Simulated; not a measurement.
# GeH2 (singlet): correlated methods under varied settings at a displaced geometry (v2)

What do other methods and options give for GeH2 (singlet) at this geometry, and how long do they take?

Method: the settings change from run to run; program: unnamed code, Gaussian basis.

15 further runs of the same task are left out: 1 for a mislabelled method, 5 that didn't finish, 9 set aside as unsound or not needed.

## 1. The system

The geometry is a PBE0/def2-TZVP stationary point (not a proven minimum) with its atoms shifted at random (size 0.100 Å). No spin-orbit coupling is included. The filled d shell of Ge may be among the frozen orbitals whatever the setting's name suggests; the logs give the count.

3 atoms, charge 0, spin multiplicity 1.

Atoms are counted from 1 here; the program's logs count them from 0.

Bond lengths: Ge1–H2 1.600 Å, Ge1–H3 1.582 Å. Angles: H2–Ge1–H3 90.5°.

## 2. CCSD on RHF/cc-pVDZ

in.yaml

```yaml
crystal:
  periodic: [false, false, false]
  atoms:
    - {symbol: Ge, position_ang: [0.003418, -0.030054, -0.000203]}
    - {symbol: H, position_ang: [-0.161457, 1.099170, -1.122097]}
    - {symbol: H, position_ang: [-0.084836, 1.066740, 1.136705]}
basis:
  gaussian: {orbitals: cc-pVDZ}
magnetization: {spin_polarized: false}
correlation: {method: ccsd, electrons: all}
accuracy: high
```

The run is started by

```bash
> dft run in.yaml --threads 1 --pin off --events-out ev --progress --plain --max-ram 2393MiB
```

Output, shortened:

```text
Functional definition: HF
  name "HF"
  cite "Fock, Z. Phys. 61, 126 (1930) doi:10.1007/BF01340294"
  parent pbe
[...]
732 factors; integrals over basis functions are off by at most 4.4e-9 eV
[...]
mean field -56502.90761074 eV, -2076.4435556482 hartree, gradient 1.2e-8 eV, S^2 0.000000; 0 other end points of the search recorded, 0 dependent functions left out; unrestricted orbitals would lower it
reference -56502.90761074 eV, -2076.4435556482 hartree; 17, 17 occupied and 20, 20 virtual orbitals, 732 factors
second order -3.00336059 eV of doubles, -0.00000000 eV of singles
cycle   1  -3.44122268 eV  change   -4.4e-1 eV  update   6.3e-2
[...]
cycle  18  -3.68748636 eV  change   -2.3e-9 eV  update   3.9e-9
Total energy: -56506.59509710 eV, -2076.5790682725 hartree
```

Run time: 1.1 s. Hardware: 1 thread of Arm Neoverse V2, shared host.

From the report: correlation -3.6875 eV; T1 0.006; largest double amplitude 0.09.

## 3. NEVPT4(SD)(2,3)/6-31G*

in.yaml

```yaml
crystal:
  periodic: [false, false, false]
  atoms:
    - {symbol: Ge, position_ang: [0.003418, -0.030054, -0.000203]}
    - {symbol: H, position_ang: [-0.161457, 1.099170, -1.122097]}
    - {symbol: H, position_ang: [-0.084836, 1.066740, 1.136705]}
basis:
  gaussian: {orbitals: "6-31G*", fitting: {mean_field: def2-universal-jkfit}}
correlation: {method: fic_nevpt4_sd, electrons: outside_noble_gas, active_space: {window: {electrons: 2, orbitals: 3}, states: [{multiplicity: 1, weights: [0.5, 1, 1, 0.5]}]}}
```

The command is unchanged.

Output, shortened:

```text
Functional definition: HF
  name "HF"
  cite "Fock, Z. Phys. 61, 126 (1930) doi:10.1007/BF01340294"
  parent pbe
[...]
302 factors; integrals over basis functions are off by at most 1.0e-1 eV
[...]
mean field -56495.87489035 eV, -2076.1851079410 hartree, gradient 6.7e-7 eV, S^2 0.000000; 0 other end points of the search recorded, 0 dependent functions left out; unrestricted orbitals would lower it
reference -56495.87489035 eV, -2076.1851079410 hartree; 17, 17 occupied and 22, 22 virtual orbitals, 302 factors
state -56495.86613021 eV, -2076.1847860117 hartree
state -56493.21847794 eV, -2076.0874865853 hartree
state -56489.63710184 eV, -2075.9558734412 hartree
state -56487.91991957 eV, -2075.8927681568 hartree
state -56495.86613021 eV, -2076.1847860117 hartree; corrected -56498.38491380 eV, -2076.2773496013 hartree
state -56493.21847794 eV, -2076.0874865853 hartree; corrected -56495.92137683 eV, -2076.1868162876 hartree
state -56489.63710184 eV, -2075.9558734412 hartree; corrected -56492.64553328 eV, -2076.0664312577 hartree
state -56487.91991957 eV, -2075.8927681568 hartree; corrected -56490.64621727 eV, -2075.9929577495 hartree
Total energy: -56494.36082522 eV, -2076.1294670736 hartree
```

Run time: 0.69 s. Hardware: 1 thread of Arm Neoverse V2, shared host.

From the report: 5 determinants; active occupations (of the averaged states) 0.99, 0.84, 0.17.

## 4. HF/def2-mTZVP

in.yaml

```yaml
crystal:
  periodic: [false, false, false]
  atoms:
    - {symbol: Ge, position_ang: [0.003418, -0.030054, -0.000203]}
    - {symbol: H, position_ang: [-0.161457, 1.099170, -1.122097]}
    - {symbol: H, position_ang: [-0.084836, 1.066740, 1.136705]}
basis:
  gaussian: {orbitals: def2-mTZVP}
magnetization: {spin_polarized: false}
hamiltonian: {xc: hf}
output: {orbitals: {seedname: orbitals}}
```

The command is unchanged.

Output:

```text
Functional definition: HF
  name "HF"
  cite "Fock, Z. Phys. 61, 126 (1930) doi:10.1007/BF01340294"
  parent pbe
  exchange = exact_x
  correlation = 0
412 factors; integrals over basis functions are off by at most 5.5e-4 eV
mean field evaluation 1: about -56503.3304 eV, gradient 7.4e0 eV
mean field evaluation 2: about -56503.3304 eV, gradient 7.4e0 eV
mean field evaluation 4: about -56503.6217 eV, gradient 1.6e0 eV
mean field evaluation 8: about -56503.6270 eV, gradient 1.2e-3 eV
mean field -56503.62696377 eV, -2076.4699913844 hartree, gradient 1.7e-5 eV, S^2 0.000000; 0 other end points of the search recorded, 0 dependent functions left out
reference -56503.62696377 eV, -2076.4699913844 hartree; 17, 17 occupied and 25, 25 virtual orbitals, 412 factors
Total energy: -56503.62696377 eV, -2076.4699913844 hartree
```

Wall time 0.21 s (1 thread of Arm Neoverse V2, shared host).

## 5. CCSDT(Q) on UHF/cc-pVDZ

in.yaml

```yaml
crystal:
  periodic: [false, false, false]
  atoms:
    - {symbol: Ge, position_ang: [0.003418, -0.030054, -0.000203]}
    - {symbol: H, position_ang: [-0.161457, 1.099170, -1.122097]}
    - {symbol: H, position_ang: [-0.084836, 1.066740, 1.136705]}
basis:
  gaussian: {orbitals: cc-pVDZ}
magnetization: {spin_polarized: true, initial_magnetization: 0}
correlation: {method: ccsdt_q, electrons: outside_noble_gas}
scf: {lower_state_search: off}
```

The command is unchanged.

Output, shortened:

```text
Functional definition: HF
  name "HF"
  cite "Fock, Z. Phys. 61, 126 (1930) doi:10.1007/BF01340294"
  parent pbe
[...]
717 factors; integrals over basis functions are off by at most 1.3e-7 eV
[...]
mean field -56502.90761060 eV, -2076.4435556433 hartree, gradient 1.6e-6 eV, S^2 0.000000; 0 other end points of the search recorded, 0 dependent functions left out
14 core orbitals not correlated: weight in the atoms' cores, before any rotation towards them, 0.999 or more for the frozen orbitals, at most 0.000 for the correlated occupied ones
reference -56502.90761060 eV, -2076.4435556433 hartree; 3, 3 occupied and 20, 20 virtual orbitals, 717 factors
second order -2.27764413 eV of doubles, -0.00000000 eV of singles
cycle   1  -2.76961661 eV  change   -4.9e-1 eV  update   6.4e-2
[...]
cycle  14  -3.06260150 eV  change   -1.6e-7 eV  update   9.1e-8
perturbative correction -0.00213307 eV, -0.0000783889 hartree
Total energy: -56505.97234517 eV, -2076.5561825614 hartree
Checks for a lower state left out: stability, starts, cluster_reference, orbital_swaps, neighbouring_geometries, increment
```

Run time: 2 s. Hardware: 1 thread of Arm Neoverse V2, shared host.

From the report: ⟨S²⟩ of the determinant 0.000 (pure singlet: 0.00); correlation -3.0647 eV; T1 0.013; largest double amplitude 0.10.

## 6. CCSD on RHF/pcseg-2

in.yaml

```yaml
crystal:
  periodic: [false, false, false]
  atoms:
    - {symbol: Ge, position_ang: [0.003418, -0.030054, -0.000203]}
    - {symbol: H, position_ang: [-0.161457, 1.099170, -1.122097]}
    - {symbol: H, position_ang: [-0.084836, 1.066740, 1.136705]}
basis:
  gaussian: {orbitals: pcseg-2}
magnetization: {spin_polarized: false}
correlation: {method: ccsd, electrons: valence, diis_vectors: 4}
scf: {lower_state_search: light}
```

Same command.

Output, shortened:

```text
Functional definition: HF
  name "HF"
  cite "Fock, Z. Phys. 61, 126 (1930) doi:10.1007/BF01340294"
  parent pbe
[...]
447 factors; integrals over basis functions are off by at most 6.9e-4 eV
[...]
mean field -56504.10688240 eV, -2076.4876280689 hartree, gradient 5.5e-6 eV, S^2 0.000000; 0 other end points of the search recorded, 0 dependent functions left out; unrestricted orbitals would lower it
9 core orbitals not correlated: weight in the atoms' cores, before any rotation towards them, 1.000 or more for the frozen orbitals, at most 0.000 for the correlated occupied ones
reference -56504.10688240 eV, -2076.4876280689 hartree; 8, 8 occupied and 54, 54 virtual orbitals, 447 factors
second order -4.70462910 eV of doubles, -0.00000000 eV of singles
cycle   1  -5.01802448 eV  change   -3.1e-1 eV  update   7.0e-2
[...]
cycle  10  -5.31284122 eV  change    1.6e-5 eV  update   5.7e-6
Total energy: -56509.41972362 eV, -2076.6828713827 hartree
```

It took 0.9 s on 1 thread of Arm Neoverse V2, shared host.

From the report: correlation -5.3128 eV; T1 0.012; largest double amplitude 0.08.

## 7. CCSD on UHF/def2-SVP

in.yaml

```yaml
crystal:
  periodic: [false, false, false]
  atoms:
    - {symbol: Ge, position_ang: [0.003418, -0.030054, -0.000203]}
    - {symbol: H, position_ang: [-0.161457, 1.099170, -1.122097]}
    - {symbol: H, position_ang: [-0.084836, 1.066740, 1.136705]}
basis:
  gaussian: {orbitals: def2-SVP, fitting: {mean_field: def2-universal-jkfit}}
magnetization: {spin_polarized: true, initial_magnetization: 0}
correlation: {method: ccsd, electrons: outside_noble_gas}
```

The command is unchanged.

Output, shortened:

```text
Functional definition: HF
  name "HF"
  cite "Fock, Z. Phys. 61, 126 (1930) doi:10.1007/BF01340294"
  parent pbe
[...]
302 factors; integrals over basis functions are off by at most 4.2e-1 eV
[...]
mean field -56496.62183524 eV, -2076.2125576595 hartree, gradient 1.8e-6 eV, S^2 0.232999; 6 other end points of the search recorded, 0 dependent functions left out
determinant -56496.62183524 eV, -2076.2125576595 hartree, with singles and doubles -56499.57484416 eV, -2076.3210787355 hartree
determinant -56494.99776083 eV, -2076.1528740255 hartree, with singles and doubles -56497.81540441 eV, -2076.2564205174 hartree
determinant -56496.59281310 eV, -2076.2114911156 hartree, with singles and doubles -56499.58618556 eV, -2076.3214955245 hartree
determinant -56496.62183524 eV, -2076.2125576595 hartree, with singles and doubles -56499.58047894 eV, -2076.3212858098 hartree
determinant -56496.59281310 eV, -2076.2114911156 hartree, with singles and doubles -56499.58620987 eV, -2076.3214964177 hartree
14 core orbitals not correlated: weight in the atoms' cores, before any rotation towards them, 1.000 or more for the frozen orbitals, at most 0.000 for the correlated occupied ones
reference -56496.59281310 eV, -2076.2114911156 hartree; 3, 3 occupied and 25, 25 virtual orbitals, 302 factors
second order -2.28371715 eV of doubles, -0.00000000 eV of singles
cycle   1  -2.99339941 eV  change   -2.6e-6 eV  update   6.8e-7
Total energy: -56499.58621251 eV, -2076.3214965148 hartree
```

Wall time 1 s (1 thread of Arm Neoverse V2, shared host).

From the report: ⟨S²⟩ of the determinant 0.000 (pure singlet: 0.00); correlation -2.9934 eV; T1 0.013; largest double amplitude 0.09.

## 8. CCSD(T) on RHF/aug-cc-pVDZ

in.yaml

```yaml
crystal:
  periodic: [false, false, false]
  atoms:
    - {symbol: Ge, position_ang: [0.003418, -0.030054, -0.000203]}
    - {symbol: H, position_ang: [-0.161457, 1.099170, -1.122097]}
    - {symbol: H, position_ang: [-0.084836, 1.066740, 1.136705]}
basis:
  gaussian: {orbitals: aug-cc-pVDZ}
magnetization: {spin_polarized: false}
correlation: {method: ccsd_t, electrons: outside_noble_gas}
scf: {lower_state_search: off}
```

The command is unchanged.

Output, shortened:

```text
Functional definition: HF
  name "HF"
  cite "Fock, Z. Phys. 61, 126 (1930) doi:10.1007/BF01340294"
  parent pbe
[...]
576 factors; integrals over basis functions are off by at most 7.6e-4 eV
[...]
mean field -56502.93438271 eV, -2076.4445395000 hartree, gradient 8.1e-7 eV, S^2 0.000000; 0 other end points of the search recorded, 0 dependent functions left out
14 core orbitals not correlated: weight in the atoms' cores, before any rotation towards them, 0.999 or more for the frozen orbitals, at most 0.000 for the correlated occupied ones
reference -56502.93438271 eV, -2076.4445395000 hartree; 3, 3 occupied and 37, 37 virtual orbitals, 576 factors
second order -2.39488171 eV of doubles, -0.00000000 eV of singles
cycle   1  -2.89984515 eV  change   -5.0e-1 eV  update   6.2e-2
[...]
cycle  10  -3.12692287 eV  change   -3.2e-6 eV  update   3.5e-6
perturbative correction -0.06587835 eV, -0.0024209847 hartree
Total energy: -56506.12718393 eV, -2076.5618727807 hartree
Checks for a lower state left out: stability, starts, cluster_reference, orbital_swaps, neighbouring_geometries, increment
```

It took 0.51 s on 1 thread of Arm Neoverse V2, shared host.

From the report: correlation -3.1928 eV; T1 0.013; largest double amplitude 0.07.

## 9. NEVPT4(SD)(6,6)/cc-pVDZ

in.yaml

```yaml
crystal:
  periodic: [false, false, false]
  atoms:
    - {symbol: Ge, position_ang: [0.003418, -0.030054, -0.000203]}
    - {symbol: H, position_ang: [-0.161457, 1.099170, -1.122097]}
    - {symbol: H, position_ang: [-0.084836, 1.066740, 1.136705]}
basis:
  gaussian: {orbitals: cc-pVDZ}
correlation: {method: fic_nevpt4_sd, electrons: outside_noble_gas, active_space: {window: {electrons: 6, orbitals: 6}}}
accuracy: high
```

The command is unchanged.

Output:

```text
Functional definition: HF
  name "HF"
  cite "Fock, Z. Phys. 61, 126 (1930) doi:10.1007/BF01340294"
  parent pbe
  exchange = exact_x
  correlation = 0
732 factors; integrals over basis functions are off by at most 4.4e-9 eV
mean field evaluation 1: about -56502.6279 eV, gradient 6.8e0 eV
mean field evaluation 2: about -56502.6327 eV, gradient 6.8e0 eV
mean field evaluation 4: about -56502.9064 eV, gradient 4.9e-1 eV
mean field evaluation 8: about -56502.9076 eV, gradient 4.1e-7 eV
mean field -56502.90761074 eV, -2076.4435556482 hartree, gradient 1.2e-8 eV, S^2 0.000000; 0 other end points of the search recorded, 0 dependent functions left out; unrestricted orbitals would lower it
reference -56502.90761074 eV, -2076.4435556482 hartree; 17, 17 occupied and 20, 20 virtual orbitals, 732 factors
state -56504.23230311 eV, -2076.4922371951 hartree
state -56504.23230311 eV, -2076.4922371951 hartree; corrected -56505.89304904 eV, -2076.5532684824 hartree
Total energy: -56505.89304904 eV, -2076.5532684824 hartree
```

Run time: 1.4 s. Hardware: 1 thread of Arm Neoverse V2, shared host.

From the report: 200 determinants; active occupations 1.98, 1.97, 1.93, 0.06, 0.03, 0.03.

## 10. CCSD on UHF/6-31G*

in.yaml

```yaml
crystal:
  periodic: [false, false, false]
  atoms:
    - {symbol: Ge, position_ang: [0.003418, -0.030054, -0.000203]}
    - {symbol: H, position_ang: [-0.161457, 1.099170, -1.122097]}
    - {symbol: H, position_ang: [-0.084836, 1.066740, 1.136705]}
basis:
  gaussian: {orbitals: "6-31G*"}
magnetization: {spin_polarized: true, initial_magnetization: 0}
hamiltonian: {pseudopotentials: {relativity: none}}
correlation: {method: ccsd, electrons: outside_noble_gas, diis_vectors: 1}
```

Same command.

Output, shortened:

```text
Functional definition: HF
  name "HF"
  cite "Fock, Z. Phys. 61, 126 (1930) doi:10.1007/BF01340294"
  parent pbe
[...]
374 factors; integrals over basis functions are off by at most 4.4e-4 eV
[...]
mean field -56495.90033728 eV, -2076.1860430985 hartree, gradient 1.6e-6 eV, S^2 0.211366; 6 other end points of the search recorded, 0 dependent functions left out
determinant -56495.90033728 eV, -2076.1860430985 hartree, with singles and doubles -56498.36923063 eV, -2076.2767732554 hartree
determinant -56494.25982613 eV, -2076.1257554257 hartree, with singles and doubles -56496.68275274 eV, -2076.2147963360 hartree
determinant -56495.87683619 eV, -2076.1851794493 hartree, with singles and doubles -56498.39101879 eV, -2076.2775739556 hartree
determinant -56495.90033728 eV, -2076.1860430985 hartree, with singles and doubles -56498.38852806 eV, -2076.2774824229 hartree
determinant -56495.87683619 eV, -2076.1851794493 hartree, with singles and doubles -56498.39322579 eV, -2076.2776550614 hartree
14 core orbitals not correlated: weight in the atoms' cores, before any rotation towards them, 1.000 or more for the frozen orbitals, at most 0.000 for the correlated occupied ones
reference -56495.87683619 eV, -2076.1851794493 hartree; 3, 3 occupied and 22, 22 virtual orbitals, 374 factors
second order -1.86087545 eV of doubles, -0.00000000 eV of singles
cycle   1  -2.51638898 eV  change    6.2e-7 eV  update   8.4e-7
Total energy: -56498.39322517 eV, -2076.2776550386 hartree
```

Run time: 1.2 s. Hardware: 1 thread of Arm Neoverse V2, shared host.

From the report: ⟨S²⟩ of the determinant 0.000 (pure singlet: 0.00); correlation -2.5164 eV; T1 0.015; largest double amplitude 0.09.

## 11. All runs side by side

Where basis and cores are those of an earlier FCI/cc-pVDZ run (-56505.9729 eV), and the state is the same kind, the miss against it is given.

```csv
level,correlated,functions,energy (eV),from FCI (meV),time
CCSD on RHF/cc-pVDZ,all,37,-56506.5951,,1.1 s
"NEVPT4(SD)(2,3)/6-31G* (mean of several states)",outside noble gas,39,-56494.3608,,0.69 s
HF/def2-mTZVP,,42,-56503.6270,,0.21 s
CCSDT(Q) on UHF/cc-pVDZ,outside noble gas,37,-56505.9723,0.6,2 s
CCSD on RHF/pcseg-2,valence,71,-56509.4197,,0.9 s
CCSD on UHF/def2-SVP,outside noble gas,42,-56499.5862,,1 s
CCSD(T) on RHF/aug-cc-pVDZ,outside noble gas,54,-56506.1272,,0.51 s
"NEVPT4(SD)(6,6)/cc-pVDZ",outside noble gas,37,-56505.8930,79.9,1.4 s
CCSD on UHF/6-31G*,outside noble gas,39,-56498.3932,,1.2 s
```

## 12. Outcome

| quantity | value |
| --- | --- |
| runs | 9 |
| quickest | HF/def2-mTZVP, 0.21 s |
| slowest | CCSDT(Q) on UHF/cc-pVDZ, 2 s |

What this shows: Total energies in different bases, with other cores or another treatment of relativity can't be set against each other. CCSDT(Q) on UHF/cc-pVDZ took 9 times as long as HF/def2-mTZVP; the jobs differ in more than the method. Among the correlated runs with a miss given, it spans +1 to +80 meV.
